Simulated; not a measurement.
# Nb3Sb: which structure is lowest, part 2 of 4

2 trial structures of Nb3Sb are relaxed, then compared.

DFT PBE, scalar-relativistic, plane waves, PAW. The steps go on from the part before.

### 3 Full relaxation (candidate A)

Contents of input.yaml:

```yaml
crystal:
  lattice:
    - [5.26, 0.0, 0.0]
    - [0.0, 5.26, 0.0]
    - [0.0, 0.0, 5.26]
  atoms:
    - { symbol: Nb, position: [0.25, 0.0, 0.5] }
    - { symbol: Nb, position: [0.5, 0.75, 0.0] }
    - { symbol: Nb, position: [0.75, 0.0, 0.5] }
    - { symbol: Nb, position: [0.5, 0.25, 0.0] }
    - { symbol: Nb, position: [0.0, 0.5, 0.75] }
    - { symbol: Nb, position: [0.0, 0.5, 0.25] }
    - { symbol: Sb, position: [0.0, 0.0, 0.0] }
    - { symbol: Sb, position: [0.5, 0.5, 0.5] }
basis:
  ecutwfc: 420
kpoints:
  mp_grid: { grid: [8, 8, 8] }
hamiltonian:
  xc: pbe
scf:
  occupations: { method: gaussian, width: 0.1 }
output:
  forces: true
  stress: true
  eigenvalues: true
relax:
  adjacent_minimum: "off"
  f_tol: 0.01
  max_steps: 80
  cell: { stress_tol: 0.05 }
```

The run is started by

```sh
dft run input.yaml --threads 1 --pin off --max-ram 2560MiB --backend cpu --events-out ev --progress --plain --runs-dir out
```

Standard output:

```text
Warning: RAYON_NUM_THREADS=1 ignored (pool sized by the plan → 1); use --threads N
Engine: dft, aarch64-unknown-linux-gnu
Pseudopotentials: kind: paw
Pseudopotential: Nb, paw, valence charge 13, recommended cutoff 420 eV (normal), Nb.paw
Pseudopotential: Sb, paw, valence charge 15, recommended cutoff 420 eV (normal), Sb.paw
Functional definition: PBE
  parameter kappa = 0.804
  parameter beta = 0.06672455060314922
  exchange = pbe_x(kappa = kappa, mu = beta*pi^2/3)
  correlation = pbe_c(beta = beta)
Crystal: 8 atoms, lattice volume = 145.532 Å³
Basis set: ecut = 420 eV, 2897 PW (Γ), exchange–correlation on 72×72×72 points (8 copies of the dense FFT grid, shifted against one another)
Bands: 65, of which v1, the nominal top of the filled ones, is band 54 counted from 1 (53 counted from 0)
Symmetry: 48 space group operations
Space group: Pm-3n (ITA 223), of the structure as read, at distance tolerance 5.3e-5 Å
k-points: 35 of 512
Non-local potential: Nb, projectors of the file, l = 0: 3, l = 1: 2, l = 2: 2, l = 3: 1
Non-local potential: Sb, projectors of the file, l = 0: 2, l = 1: 2, l = 2: 2, l = 3: 2
PAW form: soft (Blöchl's): semilocal exchange-correlation on the pseudo side does not see the compensation charge
PAW one-centre angular grid: Nb, 590 points (default); XC on 64 Gauss nodes
PAW one-centre angular grid: Sb, 590 points (default); XC on 64 Gauss nodes
Initial density: superposition of atomic densities (neutral atoms: chi_scale 0, normalization atom), corrected by the library's trained network
Initial wavefunctions: pseudopotential atomic-orbital guess
Functional: x = pbe(κ = 0.804, μ = 0.2195149727645171), c = pbe(β = 0.06672455060314922)
SCF iter   1: F=—  HF=-40284.976216 eV  |F-HF|=—  |Δ(HF+E_count)|=         —  Δρ=5.03e-3  dr2=3.57e-2  ethr=1.77e-3  ⟨swp⟩=5.9  Hψ=8883  notcnv=0
preconditioner: auto → Kerker (q_TF=auto, 2.596 Å⁻¹)  [metal: Δε(μ)=0.006 eV  Ē_g=5.211 eV  σ=0.100 eV  W_gap=0.04  n_scr=32 (ndim 8)  ℏωp=19.5 eV  f_vac=0.000  D(μ)=3.83/eV (n_scr^D=26)]
SCF iter   2: F=—  HF=-40284.967421 eV  |F-HF|=—  |Δ(HF+E_count)|=   8.80e-3  Δρ=2.99e-3  dr2=1.35e-2  ethr=3.30e-5  ⟨swp⟩=1.1  Hψ=2629  notcnv=0
SCF iter   3: F=—  HF=-40284.963050 eV  |F-HF|=—  |Δ(HF+E_count)|=   4.37e-3  Δρ=3.99e-4  dr2=1.89e-4  ethr=1.25e-5  ⟨swp⟩=2.3  Hψ=3201  notcnv=0
SCF iter   4: F=—  HF=-40284.963016 eV  |F-HF|=—  |Δ(HF+E_count)|=   3.40e-5  Δρ=7.53e-5  dr2=9.59e-6  ethr=1.75e-7  ⟨swp⟩=2.2  Hψ=3717  notcnv=0
SCF iter   5: F=—  HF=-40284.963152 eV  |F-HF|=—  |Δ(HF+E_count)|=   1.36e-4  Δρ=1.50e-5  dr2=2.64e-7  ethr=8.88e-9  ⟨swp⟩=2.0  Hψ=3163  notcnv=0
SCF iter   6: F=-40284.963152 eV  HF=-40284.963152 eV  |F-HF|=1.24e-8  |Δ(HF+E_count)|=   1.65e-7  Δρ=4.24e-6  dr2=2.66e-8  ethr=9.26e-11  ⟨swp⟩=8.7  Hψ=8791  notcnv=0
SCF 1 converged in 6 iterations: F = -40284.963152 eV  dr2 = 2.66e-8
relax step   1: F+E_penalty+E_count = -40284.96315184 eV  Δ(F+E_penalty+E_count) = +0.000e0 eV  max|allowed force component| = 2.447e-17 eV/Å  Δτ_max = 0.0000 Å  P = +3.580 GPa  Ω = 145.532 Å³  (6 SCF iters, dr2 threshold 1.00e-7 eV, accepted)
Crystal: 8 atoms, lattice volume = 157.629 Å³
Basis set: ecut = 420 eV, 3071 PW (Γ), exchange–correlation on 72×72×72 points (8 copies of the dense FFT grid, shifted against one another)
Initial density: handed on by an earlier stage of this run
Initial wavefunctions: those handed on with the density
iter 1 solved again at ethr=1.93e-5 eV; its pass at ethr=3.10e-3 eV (dr2=2.08e-2 eV) is discarded
SCF iter   1: F=—  HF=-40284.724163 eV  |F-HF|=—  |Δ(HF+E_count)|=         —  Δρ=3.70e-3  dr2=2.43e-2  ethr=1.93e-5  ⟨swp⟩=2.1  Hψ=11455  notcnv=0
preconditioner: auto → Kerker (q_TF=auto, 2.562 Å⁻¹)  [metal: Δε(μ)=0.010 eV  Ē_g=4.866 eV  σ=0.100 eV  W_gap=0.05  n_scr=32 (ndim 8)  ℏωp=18.7 eV  f_vac=0.000  D(μ)=4.14/eV (n_scr^D=26)]
SCF iter   2: F=—  HF=-40284.722030 eV  |F-HF|=—  |Δ(HF+E_count)|=   2.13e-3  Δρ=2.22e-3  dr2=9.17e-3  ethr=1.93e-5  ⟨swp⟩=2.0  Hψ=2422  notcnv=0
SCF iter   3: F=—  HF=-40284.720512 eV  |F-HF|=—  |Δ(HF+E_count)|=   1.52e-3  Δρ=3.20e-4  dr2=2.39e-4  ethr=8.49e-6  ⟨swp⟩=2.0  Hψ=2949  notcnv=0
SCF iter   4: F=—  HF=-40284.720698 eV  |F-HF|=—  |Δ(HF+E_count)|=   1.86e-4  Δρ=5.08e-5  dr2=4.83e-6  ethr=2.22e-7  ⟨swp⟩=2.0  Hψ=3334  notcnv=0
iter 5 did not close the SCF: its close was put off for the readings that it lacked (scf_convergence_deferred on its scf_iter line)
SCF iter   5: F=-40284.720695 eV  HF=-40284.720695 eV  |F-HF|=1.22e-7  |Δ(HF+E_count)|=   2.46e-6  Δρ=1.18e-5  dr2=3.16e-7  ethr=4.47e-9  ⟨swp⟩=2.1  Hψ=3436  notcnv=0
SCF iter   6: F=-40284.720695 eV  HF=-40284.720695 eV  |F-HF|=4.46e-9  |Δ(HF+E_count)|=   1.17e-8  Δρ=3.78e-6  dr2=1.88e-8  ethr=2.93e-10  ⟨swp⟩=3.9  Hψ=8517  notcnv=0
SCF 2 converged in 6 iterations: F = -40284.720695 eV  dr2 = 1.88e-8
relax step   2: F+E_penalty+E_count = -40284.72069511 eV  Δ(F+E_penalty+E_count) = +2.425e-1 eV  max|allowed force component| = 3.527e-17 eV/Å  Δτ_max = 0.0000 Å  P = -9.011 GPa  Ω = 157.629 Å³  energy of the carried Pulay correction = -3.005e-3 eV  (6 SCF iters, dr2 threshold 8.00e-7 eV, rejected (line search))
Crystal: 8 atoms, lattice volume = 148.778 Å³
Basis set: ecut = 420 eV, 2945 PW (Γ), exchange–correlation on 72×72×72 points (8 copies of the dense FFT grid, shifted against one another)
iter 1 solved again at ethr=9.15e-6 eV; its pass at ethr=3.10e-3 eV (dr2=9.88e-3 eV) is discarded
SCF iter   1: F=—  HF=-40284.995670 eV  |F-HF|=—  |Δ(HF+E_count)|=         —  Δρ=2.62e-3  dr2=1.07e-2  ethr=9.15e-6  ⟨swp⟩=1.5  Hψ=11591  notcnv=0
preconditioner: auto → Kerker (q_TF=auto, 2.586 Å⁻¹)  [metal: Δε(μ)=0.031 eV  Ē_g=5.097 eV  σ=0.100 eV  W_gap=0.17  n_scr=32 (ndim 8)  ℏωp=19.3 eV  f_vac=0.000  D(μ)=4.02/eV (n_scr^D=26)]
SCF iter   2: F=—  HF=-40284.994797 eV  |F-HF|=—  |Δ(HF+E_count)|=   8.72e-4  Δρ=1.59e-3  dr2=4.18e-3  ethr=9.15e-6  ⟨swp⟩=2.0  Hψ=2415  notcnv=0
SCF iter   3: F=—  HF=-40284.994097 eV  |F-HF|=—  |Δ(HF+E_count)|=   7.00e-4  Δρ=2.13e-4  dr2=9.75e-5  ethr=3.87e-6  ⟨swp⟩=2.0  Hψ=2953  notcnv=0
SCF iter   4: F=—  HF=-40284.994250 eV  |F-HF|=—  |Δ(HF+E_count)|=   1.53e-4  Δρ=3.14e-5  dr2=1.75e-6  ethr=9.03e-8  ⟨swp⟩=2.4  Hψ=3609  notcnv=0
SCF iter   5: F=—  HF=-40284.994241 eV  |F-HF|=—  |Δ(HF+E_count)|=   9.27e-6  Δρ=7.59e-6  dr2=1.22e-7  ethr=1.62e-9  ⟨swp⟩=2.0  Hψ=3332  notcnv=0
SCF iter   6: F=—  HF=-40284.994241 eV  |F-HF|=—  |Δ(HF+E_count)|=   7.09e-9  Δρ=2.39e-6  dr2=6.30e-9  ethr=1.13e-10  ⟨swp⟩=2.3  Hψ=3430  notcnv=0
SCF iter   7: F=—  HF=-40284.994241 eV  |F-HF|=—  |Δ(HF+E_count)|=  3.86e-10  Δρ=4.13e-7  dr2=3.27e-10  ethr=5.84e-12  ⟨swp⟩=2.0  Hψ=2780  notcnv=0
SCF iter   8: F=-40284.994241 eV  HF=-40284.994241 eV  |F-HF|=0.00e0  |Δ(HF+E_count)|=  8.73e-11  Δρ=5.47e-8  dr2=3.29e-12  ethr=1.00e-12  ⟨swp⟩=5.0  Hψ=7320  notcnv=0
SCF 3 converged in 8 iterations: F = -40284.994241 eV  dr2 = 3.29e-12
relax step   3: F+E_penalty+E_count = -40284.99424111 eV  Δ(F+E_penalty+E_count) = -3.109e-2 eV  max|allowed force component| = 3.117e-17 eV/Å  Δτ_max = 0.0000 Å  P = -0.353 GPa  Ω = 148.778 Å³  energy of the carried Pulay correction = -8.305e-4 eV  (8 SCF iters, accepted)
Crystal: 8 atoms, lattice volume = 148.474 Å³
iter 1 solved again at ethr=5.74e-9 eV; its pass at ethr=3.10e-3 eV (dr2=6.20e-6 eV) is discarded
SCF iter   1: F=—  HF=-40284.994487 eV  |F-HF|=—  |Δ(HF+E_count)|=         —  Δρ=9.50e-5  dr2=1.45e-5  ethr=5.74e-9  ⟨swp⟩=3.1  Hψ=11042  notcnv=0
preconditioner: auto → Kerker (q_TF=auto, 2.587 Å⁻¹)  [metal: Δε(μ)=0.028 eV  Ē_g=5.117 eV  σ=0.100 eV  W_gap=0.15  n_scr=32 (ndim 8)  ℏωp=19.3 eV  f_vac=0.000  D(μ)=4.05/eV (n_scr^D=26)]
SCF iter   2: F=—  HF=-40284.994659 eV  |F-HF|=—  |Δ(HF+E_count)|=   1.72e-4  Δρ=5.64e-5  dr2=5.37e-6  ethr=5.74e-9  ⟨swp⟩=2.0  Hψ=2756  notcnv=0
iter 3 did not close the SCF: its close was put off for the readings that it lacked (scf_convergence_deferred on its scf_iter line)
SCF iter   3: F=-40284.994658 eV  HF=-40284.994658 eV  |F-HF|=1.02e-7  |Δ(HF+E_count)|=   9.17e-7  Δρ=8.16e-6  dr2=1.55e-7  ethr=4.97e-9  ⟨swp⟩=2.0  Hψ=2956  notcnv=0
iter 4 did not close the SCF: its close was put off for the readings that it lacked (scf_convergence_deferred on its scf_iter line)
SCF iter   4: F=-40284.994658 eV  HF=-40284.994658 eV  |F-HF|=2.23e-9  |Δ(HF+E_count)|=   4.77e-8  Δρ=1.14e-6  dr2=1.84e-9  ethr=1.44e-10  ⟨swp⟩=2.0  Hψ=3349  notcnv=0
iter 5 did not close the SCF: its close was put off for the readings that it lacked (scf_convergence_deferred on its scf_iter line)
SCF iter   5: F=-40284.994658 eV  HF=-40284.994658 eV  |F-HF|=2.91e-11  |Δ(HF+E_count)|=   1.57e-9  Δρ=2.77e-7  dr2=1.19e-10  ethr=1.70e-12  ⟨swp⟩=2.4  Hψ=3793  notcnv=0
SCF iter   6: F=-40284.994658 eV  HF=-40284.994658 eV  |F-HF|=7.28e-12  |Δ(HF+E_count)|=  7.28e-12  Δρ=7.33e-8  dr2=6.32e-12  ethr=1.00e-12  ⟨swp⟩=1.0  Hψ=4690  notcnv=0
SCF 4 converged in 6 iterations: F = -40284.994658 eV  dr2 = 6.32e-12
relax step   4: F+E_penalty+E_count = -40284.99465787 eV  Δ(F+E_penalty+E_count) = -4.168e-4 eV  max|allowed force component| = 2.631e-17 eV/Å  Δτ_max = 0.0000 Å  P = -0.004 GPa  Ω = 148.474 Å³  energy of the carried Pulay correction = -7.535e-4 eV  (6 SCF iters, dr2 threshold 3.12e-7 eV, accepted)
Initial wavefunctions: pseudopotential atomic-orbital guess (no wavefunctions were taken with the density)
iter 1 solved again at ethr=8.21e-9 eV; its pass at ethr=3.10e-3 eV (dr2=8.87e-6 eV) is discarded
SCF iter   1: F=—  HF=-40284.995229 eV  |F-HF|=—  |Δ(HF+E_count)|=         —  Δρ=3.31e-5  dr2=1.82e-7  ethr=8.21e-9  ⟨swp⟩=4.1  Hψ=15882  notcnv=0
preconditioner: auto → Kerker (q_TF=auto, 2.587 Å⁻¹)  [metal: Δε(μ)=0.027 eV  Ē_g=5.118 eV  σ=0.100 eV  W_gap=0.15  n_scr=32 (ndim 8)  ℏωp=19.3 eV  f_vac=0.000  D(μ)=4.05/eV (n_scr^D=26)]
SCF iter   2: F=—  HF=-40284.995403 eV  |F-HF|=—  |Δ(HF+E_count)|=   1.74e-4  Δρ=1.75e-5  dr2=4.88e-8  ethr=1.69e-10  ⟨swp⟩=3.0  Hψ=4466  notcnv=0
SCF iter   3: F=—  HF=-40284.995404 eV  |F-HF|=—  |Δ(HF+E_count)|=   2.48e-7  Δρ=7.47e-7  dr2=2.95e-10  ethr=4.52e-11  ⟨swp⟩=2.0  Hψ=4046  notcnv=0
iter 4 did not close the SCF: its close was put off for the readings that it lacked (scf_convergence_deferred on its scf_iter line)
SCF iter   4: F=-40284.995404 eV  HF=-40284.995404 eV  |F-HF|=1.46e-11  |Δ(HF+E_count)|=  1.82e-10  Δρ=1.57e-7  dr2=2.66e-11  ethr=1.00e-12  ⟨swp⟩=1.7  Hψ=2389  notcnv=0
iter 5 did not close the SCF: its close was put off for the readings that it lacked (scf_convergence_deferred on its scf_iter line)
SCF iter   5: F=-40284.995404 eV  HF=-40284.995404 eV  |F-HF|=7.28e-12  |Δ(HF+E_count)|=  1.46e-11  Δρ=4.13e-8  dr2=2.86e-12  ethr=1.00e-12  ⟨swp⟩=1.0  Hψ=2275  notcnv=0
iter 6 did not close the SCF: its close was put off for the readings that it lacked (scf_convergence_deferred on its scf_iter line)
SCF iter   6: F=-40284.995404 eV  HF=-40284.995404 eV  |F-HF|=1.46e-11  |Δ(HF+E_count)|=  7.28e-12  Δρ=1.00e-8  dr2=2.17e-13  ethr=1.00e-12  ⟨swp⟩=1.0  Hψ=2275  notcnv=0
iter 7 did not close the SCF: its close was put off for the readings that it lacked (scf_convergence_deferred on its scf_iter line)
SCF iter   7: F=-40284.995404 eV  HF=-40284.995404 eV  |F-HF|=7.28e-12  |Δ(HF+E_count)|=  7.28e-12  Δρ=2.23e-9  dr2=3.05e-15  ethr=1.00e-12  ⟨swp⟩=1.0  Hψ=2275  notcnv=0
SCF iter   8: F=-40284.995404 eV  HF=-40284.995404 eV  |F-HF|=0.00e0  |Δ(HF+E_count)|=  7.28e-12  Δρ=4.02e-10  dr2=1.33e-16  ethr=1.00e-12  ⟨swp⟩=1.0  Hψ=4690  notcnv=0
SCF 5 converged in 8 iterations: F = -40284.995404 eV  dr2 = 1.33e-16
relax step   5: F+E_penalty+E_count = -40284.99540366 eV  Δ(F+E_penalty+E_count) = -7.458e-4 eV  max|allowed force component| = 1.807e-17 eV/Å  Δτ_max = 0.0000 Å  P = -0.006 GPa  Ω = 148.474 Å³  stress off target by 6.10e-3 GPa  SCF on the basis re-selected at this cell (its energy is not comparable with the rows above)  (8 SCF iters)
basis re-selected at this cell: Δ(F+E_penalty+E_count) = -7.458e-4 eV, ΔP = -0.002 GPa vs the last step (what re-selecting the basis moved, of the pressure what is left beyond the Pulay correction that the steps carried, after the strain that the cell walked since its last selection, with what the two solves' SCF thresholds leave and, on support functions, any second-order correction that the steps lacked; it is no measure of the basis error at this ecutwfc). This SCF's stress stands 6.10e-3 GPa from its target on what of the cell is left free (relax.cell.stress_tol is 5.00e-2 GPa) and its largest allowed force component is 1.81e-17 eV/Å (relax.f_tol is 1.00e-2 eV/Å): within both
SCF converged after 8 iterations
Free energy (F): -40284.995404 eV
Harris-Foulkes:  -40284.995404 eV  (|F-HF|=0.00e0)
Internal energy: -40284.975160 eV  (E = F + TS)
E sigma→0 (E₀):  -40284.985282 eV
Entropy (-TS):   -0.020243 eV (-2.530 meV/atom)
Fermi energy:    17.565514 eV
--- Per-component energies (eV) ---
  E_band       = -558.914742
  E_kinetic    = 2788.964212
  E_local      = -6610.248353  (includes V_loc(G=0)·N_el)
  E_nonlocal   = 1451.792608
  E_hartree    = 2466.797564
  E_xc         = -1333.192980
  E_vxc        = -1475.045412  (∫ρ·V_xc dr)
  E_paw        = -27599.704231  (= ΣΔE_a)
  E_vpaw       = -1647.972963  (= ΣTr[D̂ρ^β])
  E_aug_tail   = 0.000038  (compensation charges beyond the density's cutoff)
  E_ewald      = -11449.384018
  E_smearing   = -0.020243  (= −TS)
  E_closure    = -0.000000  (closes the sum)
  Σ components = -40284.995404   (vs F -40284.995404, Δ=0.00e0)
--- Forces (eV/Å), atoms counted from 1 ---
  atom   1  Nb    -0.00000000     0.00000000    -0.00000000
  atom   2  Nb     0.00000000    -0.00000000    -0.00000000
  atom   3  Nb     0.00000000    -0.00000000     0.00000000
  atom   4  Nb     0.00000000     0.00000000     0.00000000
  atom   5  Nb    -0.00000000     0.00000000    -0.00000000
  atom   6  Nb     0.00000000    -0.00000000    -0.00000000
  atom   7  Sb     0.00000000    -0.00000000     0.00000000
  atom   8  Sb     0.00000000     0.00000000    -0.00000000
  max |Σ_I F_I| component: 2.72e-17 eV/Å
--- Stress (GPa, compression-positive) ---
       -0.006103       0.000000      -0.000000
       -0.000000      -0.006103      -0.000000
       -0.000000      -0.000000      -0.006103
  P = ⅓ Tr σ = -0.0061 GPa (-0.061 kbar)
--- Band table (eV; the first three rows and the last of 35) ---
  k-point 0: bands = ["-37.0347", "-36.9632", "-36.9632", "-36.7455", "-36.7455", "-36.7455", "-13.9512", "-13.9512", "-13.7958", "-13.2678", "-13.2678", "-13.2678", "-12.9387", "-12.9387", "-12.9387", "-12.8942", "-12.8942", "-12.8942", "-12.8173", "-12.8173", "-12.8173", "-12.1764", "-12.1764", "-12.1764", "-11.4242", "-11.4242", "-11.4043", "-11.4043", "-11.3858", "-11.3858", "-11.3858", "-11.3760", "-11.3760", "-11.3760", "6.5319", "7.5656", "13.2025", "13.2025", "13.2025", "13.4710", "13.4710", "13.4710", "14.6155", "14.6155", "15.1219", "15.4131", "15.4131", "15.4131", "16.0416", "16.7573", "16.7573", "16.7573", "17.3732", "17.3732", "18.4522", "19.8048", "19.8048", "19.8048", "20.6833", "20.6833", "20.9130", "20.9130", "21.1759", "21.1759", "21.1759"]
  k-point 1: bands = ["-37.0301", "-36.9653", "-36.9571", "-36.7547", "-36.7455", "-36.7455", "-13.9480", "-13.9193", "-13.7740", "-13.2675", "-13.2675", "-13.2530", "-12.9527", "-12.9527", "-12.9341", "-12.9108", "-12.8740", "-12.8740", "-12.8220", "-12.8205", "-12.8205", "-12.2490", "-12.1772", "-12.1772", "-11.4231", "-11.4208", "-11.4041", "-11.4037", "-11.3874", "-11.3874", "-11.3854", "-11.3779", "-11.3779", "-11.3764", "6.5991", "7.5535", "13.2113", "13.2143", "13.2275", "13.2275", "13.5158", "13.5158", "14.5314", "14.8480", "15.2497", "15.4075", "15.4267", "15.4267", "16.0811", "16.7493", "16.7596", "16.7596", "17.3970", "17.4039", "18.7003", "19.5920", "19.7294", "19.7294", "20.4068", "20.6723", "20.7295", "20.7677", "21.0176", "21.0176", "21.1459"]
  k-point 2: bands = ["-37.0186", "-36.9711", "-36.9378", "-36.7808", "-36.7455", "-36.7455", "-13.9389", "-13.8905", "-13.6456", "-13.2669", "-13.2669", "-13.2124", "-12.9680", "-12.9680", "-12.9562", "-12.9210", "-12.8471", "-12.8471", "-12.8352", "-12.8244", "-12.8244", "-12.4513", "-12.1791", "-12.1791", "-11.4205", "-11.4148", "-11.4030", "-11.4019", "-11.3932", "-11.3932", "-11.3845", "-11.3806", "-11.3806", "-11.3775", "6.7817", "7.5112", "12.7725", "13.0606", "13.2661", "13.2661", "13.6567", "13.6567", "14.5940", "15.2795", "15.4429", "15.4930", "15.4930", "15.5837", "16.1910", "16.6896", "16.6896", "16.7161", "17.3768", "17.3967", "18.8465", "19.4137", "19.5764", "19.5764", "20.3493", "20.3761", "20.5115", "20.5432", "20.6204", "20.6204", "20.7931"]
  k-point 34: bands = ["-36.8679", "-36.8679", "-36.8679", "-36.8679", "-36.8679", "-36.8679", "-13.2094", "-13.2094", "-13.1415", "-13.1415", "-13.1415", "-13.1415", "-13.1415", "-13.1415", "-12.8996", "-12.8996", "-12.8996", "-12.8996", "-12.8996", "-12.8996", "-12.8872", "-12.8872", "-12.8872", "-12.8872", "-11.4047", "-11.4047", "-11.4047", "-11.4047", "-11.4047", "-11.4047", "-11.3914", "-11.3914", "-11.3914", "-11.3914", "7.7073", "7.7073", "13.2627", "13.2627", "13.2627", "13.2627", "13.2627", "13.2627", "15.9208", "15.9208", "15.9208", "15.9208", "15.9208", "15.9208", "17.3180", "17.3180", "17.3180", "17.3180", "17.4529", "17.4529", "17.4529", "17.4529", "17.4529", "17.4529", "19.8887", "19.8887", "19.8887", "19.8887", "19.8887", "19.8887", "20.5279"]
--- Relaxed structure (4 steps of the walk, 3 accepted, 1 SCFs on fresh bases) ---
  F+E_penalty+E_count = -40284.99540366 eV   max|allowed force component| = 1.807e-17 eV/Å   (the final SCF, on the basis selected at the relaxed cell)
  cell:  # Å, volume = 148.4741 Å³
    - [5.295214076414886, -8.9876730738071e-34, -1.2839532962581574e-34]
    - [-8.9876730738071e-34, 5.295214076414886, 0.0]
    - [-1.2839532962581574e-34, 0.0, 5.295214076414886]
  atoms:
    - { symbol: Nb, position: [0.25, 4.9820698468310926e-36, 0.5] }
    - { symbol: Nb, position: [0.5, 0.7500000000000001, -4.7198556443662975e-36] }
    - { symbol: Nb, position: [0.7500000000000001, 1.2038015658611026e-35, 0.5] }
    - { symbol: Nb, position: [0.5, 0.25, -1.6686358338668715e-36] }
    - { symbol: Nb, position: [4.2192648942062294e-36, 0.5, 0.7500000000000001] }
    - { symbol: Nb, position: [1.1680450837068087e-36, 0.5, 0.25] }
    - { symbol: Sb, position: [-9.296685360115428e-37, -3.599485870198538e-36, -1.4779345957106579e-36] }
    - { symbol: Sb, position: [0.5, 0.5, 0.5] }
```

It took 2.2 min on 1 thread of Arm Neoverse V1, shared host; peak memory 0.55 GiB.

The steps of the relaxation:

| step | E - E(step 1) (eV/cell) | largest force component (eV/Å) | pressure (GPa) | volume (Å³) |
| --- | --- | --- | --- | --- |
| 1 | 0.0000 | 0.0000 | 3.58 | 145.53 |
| 2 | 0.2425 | 0.0000 | -9.01 | 157.63 |
| 3 | -0.0311 | 0.0000 | -0.35 | 148.78 |
| 4 | -0.0315 | 0.0000 | 0.00 | 148.47 |
| 5 | -0.0323 | 0.0000 | -0.01 | 148.47 |

Step 1 is the start. Step 5 repeats the geometry before it on a plane-wave basis chosen anew for that cell, so its energy need not be comparable with the rows above. Step 2 was tried and not accepted.

|  | before | after | change |
| --- | --- | --- | --- |
| a (Å) | 5.260 | 5.295 | +0.7 % |
| b (Å) | 5.260 | 5.295 | +0.7 % |
| c (Å) | 5.260 | 5.295 | +0.7 % |
| volume (Å³/atom) | 18.19 | 18.56 | +2.0 % |
| shortest distance (Å) | 2.630 | 2.648 | +0.7 % |
| space group (0.01 Å) | Pm-3n | Pm-3n | same |

The run keeps the 48 symmetry operations of the start, so it could not have lowered the symmetry.

(Continued in part 3 of 4.)
